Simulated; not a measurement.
# SrCl2: short molecular dynamics, part 2 of 2

This session takes SrCl2 and sets out to follow short trajectories in a supercell.

DFT PBE, scalar-relativistic, plane waves, PAW. Earlier steps stand in the parts before.

**4. More of the same log: dynamics (nvt_nose_hoover) at 450 K, volume x 1.01**

Output, continued:

```text
SCF iter   6: F=-34264.213599 eV  HF=-34264.213599 eV  |F-HF|=2.64e-8  |Δ(HF+E_count)|=   3.87e-7  Δρ=1.46e-6  dr2=1.73e-8  ethr=6.94e-11  ⟨swp⟩=5.0  Hψ=651  notcnv=0
SCF 3 converged in 6 iterations: F = -34264.213599 eV  dr2 = 1.73e-8
md step     2: t =    12.00 fs  T =   403.8 K  F+E_penalty+E_count = -34264.21359930 eV  E_kin = 0.887253 eV  conserved = -34263.32661475 eV  P_inst = 1.0083 GPa  (6 SCF iters)
[... from here on, the SCF cycles and remarks between the steps are left out ...]
md step     3: t =    18.00 fs  T =   353.5 K  F+E_penalty+E_count = -34264.10139423 eV  E_kin = 0.776733 eV  conserved = -34263.32578504 eV  P_inst = 1.0862 GPa  (6 SCF iters)
md step     4: t =    24.00 fs  T =   292.6 K  F+E_penalty+E_count = -34263.96486667 eV  E_kin = 0.643030 eV  conserved = -34263.32479495 eV  P_inst = 1.1819 GPa  (6 SCF iters)
md step     5: t =    30.00 fs  T =   228.3 K  F+E_penalty+E_count = -34263.81960707 eV  E_kin = 0.501753 eV  conserved = -34263.32374189 eV  P_inst = 1.2848 GPa  (4 SCF iters)
md step     6: t =    36.00 fs  T =   167.9 K  F+E_penalty+E_count = -34263.68206056 eV  E_kin = 0.368984 eV  conserved = -34263.32276116 eV  P_inst = 1.3839 GPa  (3 SCF iters)
md step     7: t =    42.00 fs  T =   118.0 K  F+E_penalty+E_count = -34263.56746012 eV  E_kin = 0.259346 eV  conserved = -34263.32200169 eV  P_inst = 1.4684 GPa  (3 SCF iters)
md step     8: t =    48.00 fs  T =    83.8 K  F+E_penalty+E_count = -34263.48760620 eV  E_kin = 0.184120 eV  conserved = -34263.32158867 eV  P_inst = 1.5300 GPa  (3 SCF iters)
md step     9: t =    54.00 fs  T =    68.2 K  F+E_penalty+E_count = -34263.44903973 eV  E_kin = 0.149799 eV  conserved = -34263.32158289 eV  P_inst = 1.5636 GPa  (3 SCF iters)
md step    10: t =    60.00 fs  T =    71.7 K  F+E_penalty+E_count = -34263.45218193 eV  E_kin = 0.157514 eV  conserved = -34263.32194883 eV  P_inst = 1.5686 GPa  (5 SCF iters)
md step    11: t =    66.00 fs  T =    92.6 K  F+E_penalty+E_count = -34263.49174710 eV  E_kin = 0.203416 eV  conserved = -34263.32256873 eV  P_inst = 1.5479 GPa  (3 SCF iters)
md step    12: t =    72.00 fs  T =   127.3 K  F+E_penalty+E_count = -34263.55824586 eV  E_kin = 0.279801 eV  conserved = -34263.32329165 eV  P_inst = 1.5080 GPa  (3 SCF iters)
md step    13: t =    78.00 fs  T =   171.3 K  F+E_penalty+E_count = -34263.64002283 eV  E_kin = 0.376527 eV  conserved = -34263.32398024 eV  P_inst = 1.4571 GPa  (3 SCF iters)
md step    14: t =    84.00 fs  T =   219.5 K  F+E_penalty+E_count = -34263.72518308 eV  E_kin = 0.482309 eV  conserved = -34263.32454405 eV  P_inst = 1.4043 GPa  (3 SCF iters)
md step    15: t =    90.00 fs  T =   266.6 K  F+E_penalty+E_count = -34263.80298369 eV  E_kin = 0.585753 eV  conserved = -34263.32495440 eV  P_inst = 1.3578 GPa  (3 SCF iters)
md step    16: t =    96.00 fs  T =   307.7 K  F+E_penalty+E_count = -34263.86456153 eV  E_kin = 0.676228 eV  conserved = -34263.32522276 eV  P_inst = 1.3247 GPa  (3 SCF iters)
md step    17: t =   102.00 fs  T =   338.9 K  F+E_penalty+E_count = -34263.90314952 eV  E_kin = 0.744658 eV  conserved = -34263.32537303 eV  P_inst = 1.3106 GPa  (3 SCF iters)
md step    18: t =   108.00 fs  T =   356.9 K  F+E_penalty+E_count = -34263.91409011 eV  E_kin = 0.784252 eV  conserved = -34263.32541089 eV  P_inst = 1.3189 GPa  (3 SCF iters)
md step    19: t =   114.00 fs  T =   360.0 K  F+E_penalty+E_count = -34263.89499318 eV  E_kin = 0.791170 eV  conserved = -34263.32530841 eV  P_inst = 1.3510 GPa  (3 SCF iters)
md step    20: t =   120.00 fs  T =   348.2 K  F+E_penalty+E_count = -34263.84626084 eV  E_kin = 0.765199 eV  conserved = -34263.32501108 eV  P_inst = 1.4053 GPa  (6 SCF iters)
md step    21: t =   126.00 fs  T =   323.3 K  F+E_penalty+E_count = -34263.77192273 eV  E_kin = 0.710435 eV  conserved = -34263.32446119 eV  P_inst = 1.4771 GPa  (3 SCF iters)
md step    22: t =   132.00 fs  T =   289.3 K  F+E_penalty+E_count = -34263.68036688 eV  E_kin = 0.635703 eV  conserved = -34263.32365041 eV  P_inst = 1.5581 GPa  (3 SCF iters)
md step    23: t =   138.00 fs  T =   252.2 K  F+E_penalty+E_count = -34263.58428023 eV  E_kin = 0.554229 eV  conserved = -34263.32266107 eV  P_inst = 1.6372 GPa  (3 SCF iters)
md step    24: t =   144.00 fs  T =   219.4 K  F+E_penalty+E_count = -34263.49916962 eV  E_kin = 0.482015 eV  conserved = -34263.32168202 eV  P_inst = 1.7017 GPa  (3 SCF iters)
md step    25: t =   150.00 fs  T =   197.9 K  F+E_penalty+E_count = -34263.44035638 eV  E_kin = 0.434885 eV  conserved = -34263.32096302 eV  P_inst = 1.7396 GPa  (3 SCF iters)
md step    26: t =   156.00 fs  T =   193.3 K  F+E_penalty+E_count = -34263.41916502 eV  E_kin = 0.424859 eV  conserved = -34263.32070847 eV  P_inst = 1.7432 GPa  (3 SCF iters)
md step    27: t =   162.00 fs  T =   208.0 K  F+E_penalty+E_count = -34263.43967195 eV  E_kin = 0.457009 eV  conserved = -34263.32099699 eV  P_inst = 1.7104 GPa  (3 SCF iters)
md step    28: t =   168.00 fs  T =   240.3 K  F+E_penalty+E_count = -34263.49731635 eV  E_kin = 0.527989 eV  conserved = -34263.32175103 eV  P_inst = 1.6467 GPa  (3 SCF iters)
md step    29: t =   174.00 fs  T =   285.2 K  F+E_penalty+E_count = -34263.57988519 eV  E_kin = 0.626705 eV  conserved = -34263.32276808 eV  P_inst = 1.5635 GPa  (3 SCF iters)
md step    30: t =   180.00 fs  T =   335.3 K  F+E_penalty+E_count = -34263.67041026 eV  E_kin = 0.736814 eV  conserved = -34263.32380032 eV  P_inst = 1.4765 GPa  (6 SCF iters)
md step    31: t =   186.00 fs  T =   382.4 K  F+E_penalty+E_count = -34263.75091349 eV  E_kin = 0.840204 eV  conserved = -34263.32463340 eV  P_inst = 1.4021 GPa  (4 SCF iters)
md step    32: t =   192.00 fs  T =   418.9 K  F+E_penalty+E_count = -34263.80593755 eV  E_kin = 0.920567 eV  conserved = -34263.32511994 eV  P_inst = 1.3544 GPa  (3 SCF iters)
md step    33: t =   198.00 fs  T =   439.8 K  F+E_penalty+E_count = -34263.82522237 eV  E_kin = 0.966377 eV  conserved = -34263.32518021 eV  P_inst = 1.3428 GPa  (3 SCF iters)
md step    34: t =   204.00 fs  T =   442.8 K  F+E_penalty+E_count = -34263.80536258 eV  E_kin = 0.972967 eV  conserved = -34263.32478720 eV  P_inst = 1.3700 GPa  (3 SCF iters)
md step    35: t =   210.00 fs  T =   429.4 K  F+E_penalty+E_count = -34263.75047432 eV  E_kin = 0.943499 eV  conserved = -34263.32397702 eV  P_inst = 1.4319 GPa  (3 SCF iters)
md step    36: t =   216.00 fs  T =   404.4 K  F+E_penalty+E_count = -34263.67172804 eV  E_kin = 0.888612 eV  conserved = -34263.32287677 eV  P_inst = 1.5179 GPa  (3 SCF iters)
md step    37: t =   222.00 fs  T =   375.1 K  F+E_penalty+E_count = -34263.58531600 eV  E_kin = 0.824340 eV  conserved = -34263.32172714 eV  P_inst = 1.6134 GPa  (4 SCF iters)
iter 1 solved again at ethr=5.98e-6 eV; its pass at ethr=3.10e-3 eV (dr2=8.62e-3 eV) is discarded
SCF iter   1: F=—  HF=-34263.510393 eV  |F-HF|=—  |Δ(HF+E_count)|=         —  Δρ=1.21e-3  dr2=9.13e-3  ethr=5.98e-6  ⟨swp⟩=3.0  Hψ=1263  notcnv=0
preconditioner: auto → Resta (q_TF=auto, 2.208 Å⁻¹)  ε∞=2.9  [insulator: Δε(μ)=5.616 eV  Ē_g=13.748 eV  σ=0.039 eV  W_gap=1.00  n_scr=80 (ndim 8)  ℏωp=18.8 eV  f_vac=0.092  D(μ)=0.00/eV (n_scr^D=0)  ε∞_Penn≈2.9]
SCF iter   2: F=—  HF=-34263.508619 eV  |F-HF|=—  |Δ(HF+E_count)|=   1.77e-3  Δρ=6.02e-4  dr2=1.86e-3  ethr=5.98e-6  ⟨swp⟩=3.0  Hψ=344  notcnv=0
SCF iter   3: F=—  HF=-34263.508465 eV  |F-HF|=—  |Δ(HF+E_count)|=   1.54e-4  Δρ=1.30e-4  dr2=8.51e-5  ethr=1.29e-6  ⟨swp⟩=3.0  Hψ=378  notcnv=0
SCF iter   4: F=—  HF=-34263.508543 eV  |F-HF|=—  |Δ(HF+E_count)|=   7.78e-5  Δρ=2.01e-5  dr2=2.20e-6  ethr=5.91e-8  ⟨swp⟩=3.0  Hψ=376  notcnv=0
SCF iter   5: F=—  HF=-34263.508545 eV  |F-HF|=—  |Δ(HF+E_count)|=   2.28e-6  Δρ=5.09e-6  dr2=1.84e-7  ethr=1.53e-9  ⟨swp⟩=2.0  Hψ=308  notcnv=0
SCF iter   6: F=-34263.508545 eV  HF=-34263.508545 eV  |F-HF|=1.66e-8  |Δ(HF+E_count)|=   1.98e-7  Δρ=1.16e-6  dr2=9.71e-9  ethr=6.94e-11  ⟨swp⟩=4.5  Hψ=609  notcnv=0
SCF 39 converged in 6 iterations: F = -34263.508545 eV  dr2 = 9.71e-9
md step    38: t =   228.00 fs  T =   349.5 K  F+E_penalty+E_count = -34263.50854526 eV  E_kin = 0.768106 eV  conserved = -34263.32085944 eV  P_inst = 1.7027 GPa  (6 SCF iters)
SCF converged after 6 iterations
Free energy (F): -34263.508545 eV
Harris-Foulkes:  -34263.508545 eV  (|F-HF|=1.66e-8)
Internal energy: -34263.508545 eV  (E = F + TS)
E sigma→0 (E₀):  -34263.508545 eV
Fermi energy:    5.869495 eV
--- Per-component energies (eV) ---
  E_band       = -890.964643
  E_kinetic    = 3414.380734
  E_local      = -7182.772263  (includes V_loc(G=0)·N_el)
  E_nonlocal   = 1553.286248
  E_hartree    = 1990.257834
  E_xc         = -2335.131674
  E_vxc        = -2449.016918  (∫ρ·V_xc dr)
  E_paw        = -24080.285451  (= ΣΔE_a)
  E_vpaw       = -207.359315  (= ΣTr[D̂ρ^β])
  E_aug_tail   = 0.001071  (compensation charges beyond the density's cutoff)
  E_ewald      = -7623.245043
  E_smearing   = -0.000000  (= −TS)
  E_closure    = 0.000000  (closes the sum)
  Σ components = -34263.508545   (vs F -34263.508545, Δ=0.00e0)
--- Forces (eV/Å), atoms counted from 1 ---
  atom   1  Sr     0.13536911     0.07991289     0.15262208
  atom   2  Sr     0.40859530    -0.30897068     0.43451232
  atom   3  Sr    -0.41241128     0.83476859     0.09290461
  atom   4  Sr     0.18729548     0.24341477    -0.08243420
  atom   5  Sr    -0.29458418    -0.55499663    -0.29204700
  atom   6  Sr    -0.41482448     0.60289189    -0.70395913
  atom   7  Cl    -0.33038709    -0.18274805    -0.34006755
  atom   8  Cl    -0.04167887    -0.11328338    -0.34559754
  atom   9  Cl    -0.01974077     0.75823040    -0.62698921
  atom  10  Cl     0.38712000    -0.50937852    -0.54347115
  atom  11  Cl    -0.15869378     0.29437753     0.38064787
  atom  12  Cl     0.18342033     0.00421949     0.24334525
  atom  13  Cl     0.04032204    -0.03948410     0.30934450
  atom  14  Cl    -0.08615667    -0.19313739     0.00256972
  atom  15  Cl     0.06809802    -0.15568132     0.41827956
  atom  16  Cl    -0.02317808     0.23794956    -0.23959588
  atom  17  Cl     0.07146850    -0.17082108     0.06692438
  atom  18  Cl     0.29995524    -0.82728114     1.07298594
  max |Σ_I F_I| component: 2.54e-5 eV/Å
--- Stress (GPa, compression-positive) ---
        1.499974      -0.552600       0.315694
       -0.552600       1.467740      -0.181645
        0.315694      -0.181645       1.632549
  P = ⅓ Tr σ = 1.5334 GPa (15.334 kbar)
--- MD trajectory: 38 steps, t = 0.0 → 228.0 fs ---
  final state: T = 349.5 K   F+E_penalty+E_count = -34263.50854526 eV   E_kin = 0.768106 eV
  conserved energy: peak-to-peak 6.831e-3 eV (3.795e-4 eV/atom) over 228.0 fs
```

It took 70 s on 4 threads of an x86-64 CPU, shared host; peak memory 0.88 GiB.

**5. Traces and frames**

One row in 2; energies are changes from the first frame, and the pressure holds the kinetic part:

```tsv
time (fs)	T (K)	potential (meV/atom)	conserved (meV/atom)	pressure (GPa)
0.0	450	0.0	0.00	0.9
12.0	404	5.7	0.05	1.0
24.0	293	19.5	0.15	1.2
36.0	168	35.2	0.27	1.4
48.0	84	46.0	0.33	1.5
60.0	72	48.0	0.31	1.6
72.0	127	42.1	0.24	1.5
84.0	220	32.8	0.17	1.4
96.0	308	25.1	0.13	1.3
108.0	357	22.3	0.12	1.3
120.0	348	26.1	0.14	1.4
132.0	289	35.3	0.22	1.6
144.0	219	45.4	0.33	1.7
156.0	193	49.8	0.38	1.7
168.0	240	45.5	0.32	1.6
180.0	335	35.9	0.21	1.5
192.0	419	28.4	0.13	1.4
204.0	443	28.4	0.15	1.4
216.0	404	35.8	0.26	1.5
228.0	350	44.9	0.37	1.7
```

Positions and forces at chosen times:

```xyz
18
Lattice="6.994 3.497 -3.497 3.497 6.994 3.497 6.994 -3.497 3.497" Properties=species:S:1:pos:R:3:forces:R:3 pbc="T T T" time_fs=150.0 T_K=198
Sr    6.976    0.006    0.019   -0.234   -0.218    0.061
Sr   10.400    3.489    0.037    0.043   -0.090    0.026
Sr   -0.014    0.018   -0.100    0.004   -0.023    0.416
Sr    3.599    3.356    0.071    0.028    0.775   -0.312
Sr    7.058    7.006   -0.167   -0.187   -0.021    0.414
Sr    6.950    3.658    3.481    0.322   -0.582    0.372
Cl    8.691    1.495    1.708    0.380    0.544    0.486
Cl   12.112    5.087    1.741    0.488    0.498    0.188
Cl    8.820    5.434   -1.910   -0.408   -0.822    0.646
Cl    5.533    5.209    1.754   -0.689    0.415   -0.206
Cl    5.108    1.855   -1.700    0.347   -0.654   -0.332
Cl    8.593    5.364    5.250    0.109   -0.169   -0.077
Cl   12.226    5.098    5.347   -0.072    0.126   -0.584
Cl   12.308    1.633    1.783   -0.071    0.287   -0.114
Cl    8.512    1.861   -1.534    0.263   -0.016   -0.682
Cl    5.297    1.869    1.887   -0.079   -0.418   -0.058
Cl    8.802    5.262    1.703   -0.090   -0.067    0.073
Cl    8.915    1.680    5.343   -0.151    0.433   -0.315
18
Lattice="6.994 3.497 -3.497 3.497 6.994 3.497 6.994 -3.497 3.497" Properties=species:S:1:pos:R:3:forces:R:3 pbc="T T T" time_fs=228.0 T_K=350
Sr    6.927   -0.008   -0.027    0.135    0.080    0.153
Sr   10.399    3.500   -0.048    0.409   -0.309    0.435
Sr    0.080   -0.135   -0.042   -0.412    0.835    0.093
Sr    3.506    3.435   -0.010    0.187    0.243   -0.082
Sr    7.021    7.123    0.058   -0.295   -0.555   -0.292
Sr    7.008    3.419    3.616   -0.415    0.603   -0.704
Cl    8.871    1.816    1.733   -0.330   -0.183   -0.340
Cl   12.279    5.317    1.929   -0.042   -0.113   -0.346
Cl    8.679    5.042   -1.575   -0.020    0.758   -0.627
Cl    5.225    5.391    1.822    0.387   -0.509   -0.543
Cl    5.317    1.711   -1.932   -0.159    0.294    0.381
Cl    8.637    5.289    5.177    0.183    0.004    0.243
Cl   12.206    5.335    5.260    0.040   -0.039    0.309
Cl   12.307    1.808    1.780   -0.086   -0.193    0.003
Cl    8.688    1.699   -1.853    0.068   -0.156    0.418
Cl    5.262    1.711    1.846   -0.023    0.238   -0.240
Cl    8.686    5.325    1.766    0.071   -0.171    0.067
Cl    8.828    1.898    4.902    0.300   -0.827    1.073
```

Pair distribution functions g(r) over the second half, up to half the cell's height:

```tsv
r (Å)	Cl-Sr	Cl-Cl
2.55	0.0	0.0
2.65	0.0	0.0
2.75	1.1	0.0
2.85	4.0	0.0
2.95	7.5	0.0
3.05	8.8	0.0
3.15	5.7	0.1
3.25	2.2	1.2
3.35	0.3	3.2
3.45	0.0	4.1
```

**6. A check of the last frame with more k-points**

The input, input.yaml:

```yaml
crystal:
  lattice:
    - [6.9941596386, 3.4970798193, -3.4970798193]
    - [3.4970798193, 6.9941596386, 3.4970798193]
    - [6.9941596386, -3.4970798193, 3.4970798193]
  atoms:
    - { symbol: Sr, position: [0.4981734668, 0.9966971287, 0.4938856386] }
    - { symbol: Sr, position: [0.8325028956, 0.3290547572, 0.4897512146] }
    - { symbol: Sr, position: [0.0075428629, 0.983090603, 0.0124101867] }
    - { symbol: Sr, position: [0.3336410107, 0.326477405, 0.0043857332] }
    - { symbol: Sr, position: [0.6647440877, 0.6844655958, 0.9968793386] }
    - { symbol: Sr, position: [0.1516617353, 0.6705225251, 0.5151205017] }
    - { symbol: Cl, position: [0.4709635569, 0.3383295801, 0.6282816915] }
    - { symbol: Cl, position: [0.7746696583, 0.6907075964, 0.6356001635] }
    - { symbol: Cl, position: [0.9281793046, 0.3305011074, 0.1474254946] }
    - { symbol: Cl, position: [0.2848826863, 0.6874770063, 0.1183739219] }
    - { symbol: Cl, position: [0.6510572952, 0.978956106, 0.1196534161] }
    - { symbol: Cl, position: [0.1265896739, 0.9975948676, 0.6094505544] }
    - { symbol: Cl, position: [0.3729419706, 0.0099373539, 0.8672358077] }
    - { symbol: Cl, position: [0.7107949919, 0.3419345074, 0.8777968899] }
    - { symbol: Cl, position: [0.8823244987, 0.9853952314, 0.3671909824] }
    - { symbol: Cl, position: [0.1969871277, 0.3390134012, 0.3858535843] }
    - { symbol: Cl, position: [0.5374051237, 0.6759523672, 0.3665336559] }
    - { symbol: Cl, position: [0.09220631, 0.6481560724, 0.8458747661] }
basis:
  ecutwfc: 420
kpoints:
  mp_grid: { grid: [4, 4, 4] }
hamiltonian:
  xc: pbe
scf:
  occupations: { method: fermi_dirac, width: 0.0388 }
output:
  forces: true
  stress: true
  eigenvalues: true
  populations: true
  write_density: true
  write_potential: true
  elf: true
  volumetric_format: npy
```

Started as:

```sh
> dft run input.yaml --threads 4 --pin off --max-ram 5120MiB --backend cpu --events-out ev --progress --plain --runs-dir out
```

The program printed:

```text
Warning: RAYON_NUM_THREADS=4 ignored (pool sized by the plan → 4); use --threads N
Engine: dft, x86_64-unknown-linux-gnu
Pseudopotentials: kind: paw
Pseudopotential: Sr, paw, valence charge 10, recommended cutoff 420 eV (normal), Sr.paw
Pseudopotential: Cl, paw, valence charge 7, recommended cutoff 420 eV (normal), Cl.paw
Functional definition: PBE
  parameter kappa = 0.804
  parameter beta = 0.06672455060314922
  exchange = pbe_x(kappa = kappa, mu = beta*pi^2/3)
  correlation = pbe_c(beta = beta)
Crystal: 18 atoms, lattice volume = 513.213 Å³
Basis set: ecut = 420 eV, 10039 PW (Γ), exchange–correlation on 120×120×120 points (8 copies of the dense FFT grid, shifted against one another)
Bands: 90, of which v1, the nominal top of the filled ones, is band 72 counted from 1 (71 counted from 0)
Symmetry: 1 space group operations
Space group: P1 (ITA 1), of the structure as read, at distance tolerance 8.0e-5 Å
k-points: 36 of 64 (time reversal used)
Non-local potential: Sr, projectors of the file, l = 0: 3, l = 1: 2, l = 2: 2
Non-local potential: Cl, projectors of the file, l = 0: 2, l = 1: 2, l = 2: 2
PAW form: soft (Blöchl's): semilocal exchange-correlation on the pseudo side does not see the compensation charge
PAW one-centre angular grid: Sr, 110 points (default); XC on 64 Gauss nodes
PAW one-centre angular grid: Cl, 110 points (default); XC on 64 Gauss nodes
Initial density: superposition of atomic densities (neutral atoms: chi_scale 0, normalization atom), corrected by the library's trained network
Initial wavefunctions: pseudopotential atomic-orbital guess
Functional: x = pbe(κ = 0.804, μ = 0.2195149727645171), c = pbe(β = 0.06672455060314922)
SCF iter   1: F=—  HF=-34263.579186 eV  |F-HF|=—  |Δ(HF+E_count)|=         —  Δρ=4.43e-4  dr2=9.71e-4  ethr=1.77e-3  ⟨swp⟩=13.1  Hψ=20555  notcnv=0  defer=17
preconditioner: auto → Resta (q_TF=auto, 2.208 Å⁻¹)  ε∞=2.9  [insulator: Δε(μ)=5.106 eV  Ē_g=13.758 eV  σ=0.039 eV  W_gap=1.00  n_scr=80 (ndim 8)  ℏωp=18.8 eV  f_vac=0.091  D(μ)=0.00/eV (n_scr^D=0)  ε∞_Penn≈2.9]
SCF iter   2: F=—  HF=-34263.582735 eV  |F-HF|=—  |Δ(HF+E_count)|=   3.55e-3  Δρ=2.34e-4  dr2=2.31e-4  ethr=6.74e-7  ⟨swp⟩=3.6  Hψ=8859  notcnv=0  defer=243
SCF iter   3: F=—  HF=-34263.583130 eV  |F-HF|=—  |Δ(HF+E_count)|=   3.95e-4  Δρ=8.69e-5  dr2=3.29e-5  ethr=1.60e-7  ⟨swp⟩=2.4  Hψ=4818  notcnv=0  defer=243
SCF iter   4: F=—  HF=-34263.583282 eV  |F-HF|=—  |Δ(HF+E_count)|=   1.51e-4  Δρ=1.95e-5  dr2=3.06e-6  ethr=2.28e-8  ⟨swp⟩=2.0  Hψ=5206  notcnv=0  defer=243
SCF iter   5: F=—  HF=-34263.583291 eV  |F-HF|=—  |Δ(HF+E_count)|=   8.92e-6  Δρ=6.66e-6  dr2=3.10e-7  ethr=2.12e-9  ⟨swp⟩=2.4  Hψ=4935  notcnv=0  defer=243
SCF iter   6: F=-34263.583291 eV  HF=-34263.583291 eV  |F-HF|=1.69e-8  |Δ(HF+E_count)|=   6.11e-7  Δρ=1.18e-6  dr2=1.13e-8  ethr=6.94e-11  ⟨swp⟩=20.2  Hψ=30936  notcnv=0
SCF 1 converged in 6 iterations: F = -34263.583291 eV  dr2 = 1.13e-8
```

Run time: 50 s. Hardware: 4 threads of an x86-64 CPU, shared host.

It was stopped at the time limit.

**7. Results**

What follows sums up all 2 parts.

```
                                                quantity                value
               mean temperature, second half (450 K run)   325 K, spread 82 K
                  mean pressure, second half (450 K run)              1.5 GPa
mean potential energy above the perfect cell (450 K run)          35 meV/atom
       mean square move, first to last frame (450 K run)  Cl 0.03, Sr 0.02 Å²
      largest change of the conserved energy (450 K run)        0.38 meV/atom
```

What this shows: Over the second half of the 450 K run the temperature averages 325 K, with a standard deviation of 82 K. The conserved energy moves by 0.38 meV/atom, 0.7 % of the kinetic energy at the starting temperature, which is small. Among the stored frames no atom gets farther than 0.4 Å from its first place (drift of the whole removed), against a shortest distance of 3.03 Å, so within this short run the atoms stay near their sites. The time step is on the long side for these atoms. Runs this short are not equilibrated, so the means are rough.
